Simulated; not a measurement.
# GeAs (quartet): correlated methods under varied settings

Aim: run GeAs (quartet) at one geometry under a spread of methods and options, and see what each costs and gives.

The runs use an electronic-structure code, Gaussian basis; the settings change from run to run.

15 further runs of the same task are left out: 4 that didn't finish, 11 set aside as unsound or not needed. Runs told in other sessions of the task aren't counted.

### Step 1. The system

The geometry is a PBE0/def2-TZVP stationary point (not a proven minimum). No spin-orbit coupling is included. The filled d shell of Ge, As may be among the frozen orbitals whatever the setting's name suggests.

2 atoms, charge 0, spin multiplicity 4.

Atoms are counted from 1 here; the program's logs count them from 0.

Bond lengths: Ge1–As2 2.531 Å.

As a file:

```xyz
2
AsGe
Ge    0.0000    0.0000    0.0000
As    0.0000    0.0000    2.5311
```

### Step 2. HF (UHF)/6-31G*

in.yaml reads:

```yaml
crystal:
  periodic: [false, false, false]
  atoms:
    - {symbol: Ge, position_ang: [0.000000, 0.000000, 0.000000]}
    - {symbol: As, position_ang: [0.000000, 0.000000, 2.531100]}
basis:
  gaussian: {orbitals: "6-31G*"}
magnetization: {spin_polarized: true, initial_magnetization: 3}
hamiltonian: {xc: hf}
output: {orbitals: {seedname: orbitals}}
```

The run is started by

```console
$ dft run in.yaml --threads 1 --pin off --events-out ev --progress --plain --max-ram 2393MiB
```

What it wrote:

```text
Functional definition: HF
  name "HF"
  cite "Fock, Z. Phys. 61, 126 (1930) doi:10.1007/BF01340294"
  parent pbe
  exchange = exact_x
  correlation = 0
641 factors; integrals over basis functions are off by at most 1.2e-3 eV
mean field evaluation 1: about -117252.0555 eV, gradient 5.8e0 eV
mean field evaluation 2: about -117252.0657 eV, gradient 5.9e0 eV
mean field evaluation 4: about -117252.5782 eV, gradient 9.1e-1 eV
mean field evaluation 8: about -117252.5998 eV, gradient 7.5e-2 eV
mean field evaluation 16: about -117252.6001 eV, gradient 1.4e-5 eV
mean field evaluation 32: about -117252.5935 eV, gradient 1.4e-1 eV
mean field evaluation 64: about -117251.6224 eV, gradient 4.0e0 eV
mean field evaluation 96: about -117251.7299 eV, gradient 7.3e-1 eV
mean field evaluation 128: about -117252.5817 eV, gradient 4.1e-1 eV
mean field evaluation 160: about -117250.3191 eV, gradient 5.8e0 eV
mean field -117252.60008020 eV, -4308.9535762806 hartree, gradient 1.4e-5 eV, S^2 3.781041; 7 other end points of the search recorded, 0 dependent functions left out
reference -117252.60008020 eV, -4308.9535762806 hartree; 34, 31 occupied and 36, 39 virtual orbitals, 641 factors
Total energy: -117252.60008020 eV, -4308.9535762806 hartree
```

Wall time 9 s (1 thread of Arm Neoverse V1, shared host).

From the report: ⟨S²⟩ of the determinant 3.781 (pure quartet: 3.75).

### Step 3. CCSD on UHF/aug-cc-pVDZ

in.yaml reads:

```yaml
crystal:
  periodic: [false, false, false]
  atoms:
    - {symbol: Ge, position_ang: [0.000000, 0.000000, 0.000000]}
    - {symbol: As, position_ang: [0.000000, 0.000000, 2.531100]}
basis:
  gaussian: {orbitals: aug-cc-pVDZ}
magnetization: {spin_polarized: true, initial_magnetization: 3}
correlation: {method: ccsd, electrons: outside_noble_gas}
scf: {omitted_lower_state_checks: [cluster_reference]}
```

Launched as before.

What it wrote:

```text
Functional definition: HF
  name "HF"
  cite "Fock, Z. Phys. 61, 126 (1930) doi:10.1007/BF01340294"
  parent pbe
  exchange = exact_x
  correlation = 0
these checks for a lower state are left out or cut short: cluster_reference
839 factors; integrals over basis functions are off by at most 6.7e-4 eV
mean field evaluation 1: about -117266.1630 eV, gradient 5.6e0 eV
mean field evaluation 2: about -117266.1630 eV, gradient 5.6e0 eV
mean field evaluation 4: about -117266.7246 eV, gradient 7.3e-1 eV
mean field evaluation 8: about -117266.7435 eV, gradient 3.3e-3 eV
mean field evaluation 16: about -117266.7435 eV, gradient 4.0e-5 eV
mean field evaluation 32: about -117266.0149 eV, gradient 6.0e-5 eV
mean field evaluation 64: about -117266.0149 eV, gradient 1.1e-3 eV
mean field evaluation 96: about -117266.7435 eV, gradient 2.0e-3 eV
mean field -117266.74352721 eV, -4309.4733383713 hartree, gradient 1.7e-6 eV, S^2 3.784724; 12 other end points of the search recorded, 0 dependent functions left out
28 core orbitals not correlated: weight in the atoms' cores, before any rotation towards them, 1.000 or more for the frozen orbitals, at most 0.000 for the correlated occupied ones
reference -117266.74352721 eV, -4309.4733383713 hartree; 6, 3 occupied and 38, 41 virtual orbitals, 839 factors
second order -3.27080191 eV of doubles, -0.00000000 eV of singles
cycle   1  -3.86049648 eV  change   -5.9e-1 eV  update   7.8e-2
cycle   2  -4.11878952 eV  change   -2.6e-1 eV  update   3.4e-2
cycle   3  -4.14465161 eV  change   -2.6e-2 eV  update   1.2e-2
cycle   4  -4.14458628 eV  change    6.5e-5 eV  update   5.6e-3
cycle   5  -4.14552069 eV  change   -9.3e-4 eV  update   2.9e-3
cycle   6  -4.14537345 eV  change    1.5e-4 eV  update   1.1e-3
cycle   7  -4.14545314 eV  change   -8.0e-5 eV  update   3.2e-4
cycle   8  -4.14555055 eV  change   -9.7e-5 eV  update   1.2e-4
cycle   9  -4.14550389 eV  change    4.7e-5 eV  update   3.9e-5
cycle  10  -4.14551014 eV  change   -6.2e-6 eV  update   1.6e-5
cycle  11  -4.14551199 eV  change   -1.9e-6 eV  update   7.3e-6
Total energy: -117270.88903920 eV, -4309.6256831269 hartree
Checks for a lower state left out: cluster_reference
```

Wall time 17 s (1 thread of Arm Neoverse V1, shared host).

From the report: ⟨S²⟩ of the determinant 3.785 (pure quartet: 3.75); correlation -4.1455 eV; T1 0.024; largest double amplitude 0.07.

### Step 4. CCSD(T) on UHF/def2-SVPD

in.yaml reads:

```yaml
crystal:
  periodic: [false, false, false]
  atoms:
    - {symbol: Ge, position_ang: [0.000000, 0.000000, 0.000000]}
    - {symbol: As, position_ang: [0.000000, 0.000000, 2.531100]}
basis:
  gaussian: {orbitals: def2-SVPD}
magnetization: {spin_polarized: true, initial_magnetization: 3}
hamiltonian: {pseudopotentials: {relativity: scalar}}
correlation: {method: ccsd_t, electrons: outside_noble_gas}
scf: {lower_state_search: full}
```

Launched as before.

What it wrote:

```text
Functional definition: HF
  name "HF"
  cite "Fock, Z. Phys. 61, 126 (1930) doi:10.1007/BF01340294"
  parent pbe
  exchange = exact_x
  correlation = 0
719 factors; integrals over basis functions are off by at most 6.6e-4 eV
mean field evaluation 1: about -118247.9046 eV, gradient 5.8e0 eV
mean field evaluation 2: about -118247.9495 eV, gradient 5.8e0 eV
mean field evaluation 4: about -118248.4797 eV, gradient 9.1e-1 eV
mean field evaluation 8: about -118248.5021 eV, gradient 7.6e-2 eV
mean field evaluation 16: about -118248.3323 eV, gradient 2.3e0 eV
mean field evaluation 32: about -118247.0696 eV, gradient 6.3e0 eV
mean field evaluation 64: about -118248.3491 eV, gradient 1.1e0 eV
mean field evaluation 96: about -118247.5612 eV, gradient 2.5e0 eV
mean field evaluation 128: about -118247.7668 eV, gradient 1.4e-1 eV
mean field evaluation 160: about -118247.6031 eV, gradient 5.2e-1 eV
mean field evaluation 192: about -118236.4854 eV, gradient 6.9e1 eV
mean field evaluation 224: about -118245.4676 eV, gradient 1.9e0 eV
mean field evaluation 256: about -118245.1813 eV, gradient 3.5e-6 eV
mean field evaluation 288: about -118243.7027 eV, gradient 9.8e0 eV
mean field evaluation 320: about -118247.7680 eV, gradient 4.0e-3 eV
mean field evaluation 352: about -118247.0901 eV, gradient 8.4e-2 eV
mean field evaluation 384: about -118247.0910 eV, gradient 7.0e-4 eV
mean field evaluation 416: about -118246.6607 eV, gradient 4.7e-4 eV
mean field evaluation 448: about -118245.2529 eV, gradient 2.4e0 eV
mean field evaluation 480: about -118245.3923 eV, gradient 9.2e0 eV
mean field evaluation 512: about -118247.5547 eV, gradient 3.3e-1 eV
mean field evaluation 544: about -118247.0909 eV, gradient 1.1e-2 eV
mean field evaluation 576: about -118246.6606 eV, gradient 2.1e-1 eV
mean field evaluation 608: about -118244.2877 eV, gradient 9.8e0 eV
mean field evaluation 640: about -118245.0540 eV, gradient 2.1e0 eV
mean field evaluation 672: about -118244.9160 eV, gradient 4.7e-4 eV
mean field evaluation 704: about -118244.5463 eV, gradient 3.7e-2 eV
mean field evaluation 736: about -118246.3927 eV, gradient 1.2e1 eV
mean field evaluation 768: about -118244.0825 eV, gradient 6.5e0 eV
mean field evaluation 800: about -118248.4968 eV, gradient 3.7e-1 eV
mean field evaluation 832: about -118248.5016 eV, gradient 1.1e-1 eV
mean field evaluation 864: about -118247.0868 eV, gradient 1.7e-1 eV
mean field evaluation 896: about -118247.7680 eV, gradient 2.0e-2 eV
mean field evaluation 928: about -118247.7111 eV, gradient 8.2e-1 eV
mean field evaluation 960: about -118247.0910 eV, gradient 1.8e-3 eV
mean field evaluation 992: about -118247.6221 eV, gradient 1.0e-1 eV
mean field evaluation 1024: about -118247.0359 eV, gradient 3.5e-1 eV
mean field -118248.50247578 eV, -4345.5523142712 hartree, gradient 2.2e-6 eV, S^2 3.784271; 25 other end points of the search recorded, 0 dependent functions left out
determinant -118248.50247578 eV, -4345.5523142712 hartree, with singles and doubles -118252.69394899 eV, -4345.7063480707 hartree
determinant -118247.76799785 eV, -4345.5253227049 hartree, with singles and doubles -118252.06306093 eV, -4345.6831633621 hartree
determinant -118247.62377444 eV, -4345.5200225925 hartree, with singles and doubles -118252.00053108 eV, -4345.6808654324 hartree
determinant -118247.52272383 eV, -4345.5163090512 hartree, with singles and doubles -118252.09721184 eV, -4345.6844183847 hartree
determinant -118247.09095513 eV, -4345.5004418441 hartree, with singles and doubles -118251.61151180 eV, -4345.6665692375 hartree
determinant -118246.66070671 eV, -4345.4846305063 hartree, with singles and doubles -118250.48582319 eV, -4345.6252009441 hartree
determinant -118245.21825559 eV, -4345.4316214052 hartree, with singles and doubles -118250.03098177 eV, -4345.6084858303 hartree
determinant -118245.20502830 eV, -4345.4311353113 hartree, with singles and doubles -118250.05862994 eV, -4345.6095018818 hartree
determinant -118245.18126211 eV, -4345.4302619199 hartree, with singles and doubles -118249.75272071 eV, -4345.5982599248 hartree
28 core orbitals not correlated: weight in the atoms' cores, before any rotation towards them, 1.000 or more for the frozen orbitals, at most 0.000 for the correlated occupied ones
reference -118248.50247578 eV, -4345.5523142712 hartree; 6, 3 occupied and 42, 45 virtual orbitals, 719 factors
second order -3.32121666 eV of doubles, -0.00000000 eV of singles
cycle   1  -4.17760405 eV  change   -1.3e-1 eV  update   1.6e-2
cycle   2  -4.18225859 eV  change   -4.7e-3 eV  update   5.1e-3
cycle   3  -4.18347213 eV  change   -1.2e-3 eV  update   1.7e-3
cycle   4  -4.18406769 eV  change   -6.0e-4 eV  update   5.8e-4
cycle   5  -4.18429062 eV  change   -2.2e-4 eV  update   2.5e-4
cycle   6  -4.18441550 eV  change   -1.2e-4 eV  update   1.2e-4
cycle   7  -4.18443808 eV  change   -2.3e-5 eV  update   5.5e-5
cycle   8  -4.18443210 eV  change    6.0e-6 eV  update   2.1e-5
cycle   9  -4.18443160 eV  change    5.0e-7 eV  update   7.1e-6
perturbative correction -0.15265436 eV, -0.0056099441 hartree
Total energy: -118252.83956173 eV, -4345.7116992401 hartree
Relativity: scalar
```

Wall time 46 s (1 thread of Arm Neoverse V1, shared host).

From the report: ⟨S²⟩ of the determinant 3.784 (pure quartet: 3.75); correlation -4.3371 eV; T1 0.024; largest double amplitude 0.05.

### Step 5. CCSDT(Q)/B/cc-pVDZ

in.yaml reads:

```yaml
crystal:
  periodic: [false, false, false]
  atoms:
    - {symbol: Ge, position_ang: [0.000000, 0.000000, 0.000000]}
    - {symbol: As, position_ang: [0.000000, 0.000000, 2.531100]}
basis:
  gaussian: {orbitals: cc-pVDZ}
magnetization: {spin_polarized: true, initial_magnetization: 3}
hamiltonian: {xc: {name: B3LYP}}
correlation: {method: ccsdt_q_b, electrons: outside_noble_gas}
accuracy: high
```

Same command.

What it wrote:

```text
Functional definition: B3LYP
  name "B3LYP"
  cite "Stephens, Devlin, Chabalowski & Frisch, J. Phys. Chem. 98, 11623 (1994) doi:10.1021/j100096a001"
  cite "Becke, Phys. Rev. A 38, 3098 (1988) doi:10.1103/PhysRevA.38.3098"
  cite "Lee, Yang & Parr, Phys. Rev. B 37, 785 (1988) doi:10.1103/PhysRevB.37.785"
  cite "Vosko, Wilk & Nusair, Can. J. Phys. 58, 1200 (1980) doi:10.1139/p80-159"
  parameter a0 = 0.2
  parameter ax = 0.72
  parameter ac = 0.81
  exchange = (1 - a0 - ax)*slater_x + ax*b88_x + a0*exact_x
  correlation = (1 - ac)*vwn_rpa_c + ac*lyp_c
999 factors; integrals over basis functions are off by at most 4.5e-9 eV
mean field evaluation 1: about -117357.6635 eV, gradient 3.3e0 eV
mean field evaluation 2: about -117357.6782 eV, gradient 3.3e0 eV
mean field evaluation 4: about -117357.7803 eV, gradient 1.0e0 eV
mean field evaluation 8: about -117357.7895 eV, gradient 1.3e-2 eV
mean field evaluation 16: about -117357.7895 eV, gradient 1.0e-6 eV
mean field evaluation 32: about -117357.0921 eV, gradient 3.6e0 eV
mean field evaluation 64: about -117357.2318 eV, gradient 3.0e0 eV
mean field -117357.78950110 eV, -4312.8192161986 hartree, gradient 4.5e-8 eV, S^2 3.755126; 10 other end points of the search recorded, 0 dependent functions left out
28 core orbitals not correlated: weight in the atoms' cores, before any rotation towards them, 1.000 or more for the frozen orbitals, at most 0.000 for the correlated occupied ones
reference -117265.99213646 eV, -4309.4457252705 hartree; 6, 3 occupied and 20, 23 virtual orbitals, 999 factors
second order -3.40510205 eV of doubles, -0.21565584 eV of singles
cycle   1  -4.08314729 eV  change   -4.7e-1 eV  update   7.5e-2
cycle   2  -4.32759061 eV  change   -2.4e-1 eV  update   3.6e-2
cycle   3  -4.45320835 eV  change   -1.3e-1 eV  update   1.9e-2
cycle   4  -4.45377264 eV  change   -5.6e-4 eV  update   8.5e-3
cycle   5  -4.46162372 eV  change   -7.9e-3 eV  update   5.5e-3
cycle   6  -4.46478369 eV  change   -3.2e-3 eV  update   3.6e-3
cycle   7  -4.46478287 eV  change    8.2e-7 eV  update   1.4e-3
cycle   8  -4.46587933 eV  change   -1.1e-3 eV  update   6.6e-4
cycle   9  -4.46594677 eV  change   -6.7e-5 eV  update   2.8e-4
cycle  10  -4.46571339 eV  change    2.3e-4 eV  update   1.4e-4
cycle  11  -4.46583266 eV  change   -1.2e-4 eV  update   7.0e-5
cycle  12  -4.46585613 eV  change   -2.3e-5 eV  update   3.6e-5
cycle  13  -4.46586124 eV  change   -5.1e-6 eV  update   1.6e-5
cycle  14  -4.46585194 eV  change    9.3e-6 eV  update   9.1e-6
cycle  15  -4.46584393 eV  change    8.0e-6 eV  update   4.0e-6
cycle  16  -4.46584440 eV  change   -4.6e-7 eV  update   1.8e-6
cycle  17  -4.46584530 eV  change   -9.1e-7 eV  update   9.8e-7
cycle  18  -4.46584542 eV  change   -1.1e-7 eV  update   5.7e-7
cycle  19  -4.46584562 eV  change   -2.0e-7 eV  update   3.5e-7
cycle  20  -4.46584540 eV  change    2.2e-7 eV  update   1.8e-7
cycle  21  -4.46584524 eV  change    1.6e-7 eV  update   1.1e-7
cycle  22  -4.46584524 eV  change   7.0e-10 eV  update   6.5e-8
cycle  23  -4.46584522 eV  change    1.5e-8 eV  update   4.3e-8
cycle  24  -4.46584524 eV  change   -2.0e-8 eV  update   3.4e-8
cycle  25  -4.46584524 eV  change    7.3e-9 eV  update   3.0e-8
cycle  26  -4.46584523 eV  change    7.6e-9 eV  update   1.7e-8
cycle  27  -4.46584522 eV  change    3.3e-9 eV  update   8.3e-9
cycle  28  -4.46584522 eV  change   5.8e-10 eV  update   3.9e-9
cycle  29  -4.46584522 eV  change   3.4e-10 eV  update   2.0e-9
cycle  30  -4.46584522 eV  change    1.1e-9 eV  update   1.0e-9
cycle  31  -4.46584522 eV  change   4.0e-10 eV  update  5.1e-10
perturbative correction -0.00965824 eV, -0.0003549338 hartree
Total energy: -117270.46763992 eV, -4309.6101969891 hartree
```

Wall time 29 s (1 thread of Arm Neoverse V1, shared host).

From the report: ⟨S²⟩ of the determinant 3.755 (pure quartet: 3.75); correlation -4.4755 eV; T1 0.021; largest double amplitude 0.10. The orbitals are Kohn-Sham ones, so correlation energy and T1 don't compare with those on Hartree-Fock orbitals.

### Step 6. The runs in one table

| level | correlated | functions | energy (eV) | time |
| --- | --- | --- | --- | --- |
| HF (UHF)/6-31G* |  | 70 | -117252.6001 | 9 s |
| CCSD on UHF/aug-cc-pVDZ | outside noble gas | 72 | -117270.8890 | 17 s |
| CCSD(T) on UHF/def2-SVPD (relativity set) | outside noble gas | 76 | -118252.8396 | 46 s |
| CCSDT(Q)/B/cc-pVDZ (on B3LYP orbitals) | outside noble gas | 54 | -117270.4676 | 29 s |

### Step 7. Results

| quantity | value |
| --- | --- |
| runs | 4 |
| quickest | HF (UHF)/6-31G*, 9 s |
| slowest | CCSD(T) on UHF/def2-SVPD (relativity set), 46 s |

What this shows: Total energies in different bases, with other cores or another treatment of relativity can't be set against each other. «valence» and «outside noble gas» are the program's key words; the logs give how many orbitals each freezes, and for Ga to Kr the 3d shell needn't follow the word's plain sense. CCSD(T) on UHF/def2-SVPD (relativity set) took 5 times as long as HF (UHF)/6-31G*; the jobs differ in more than the method.
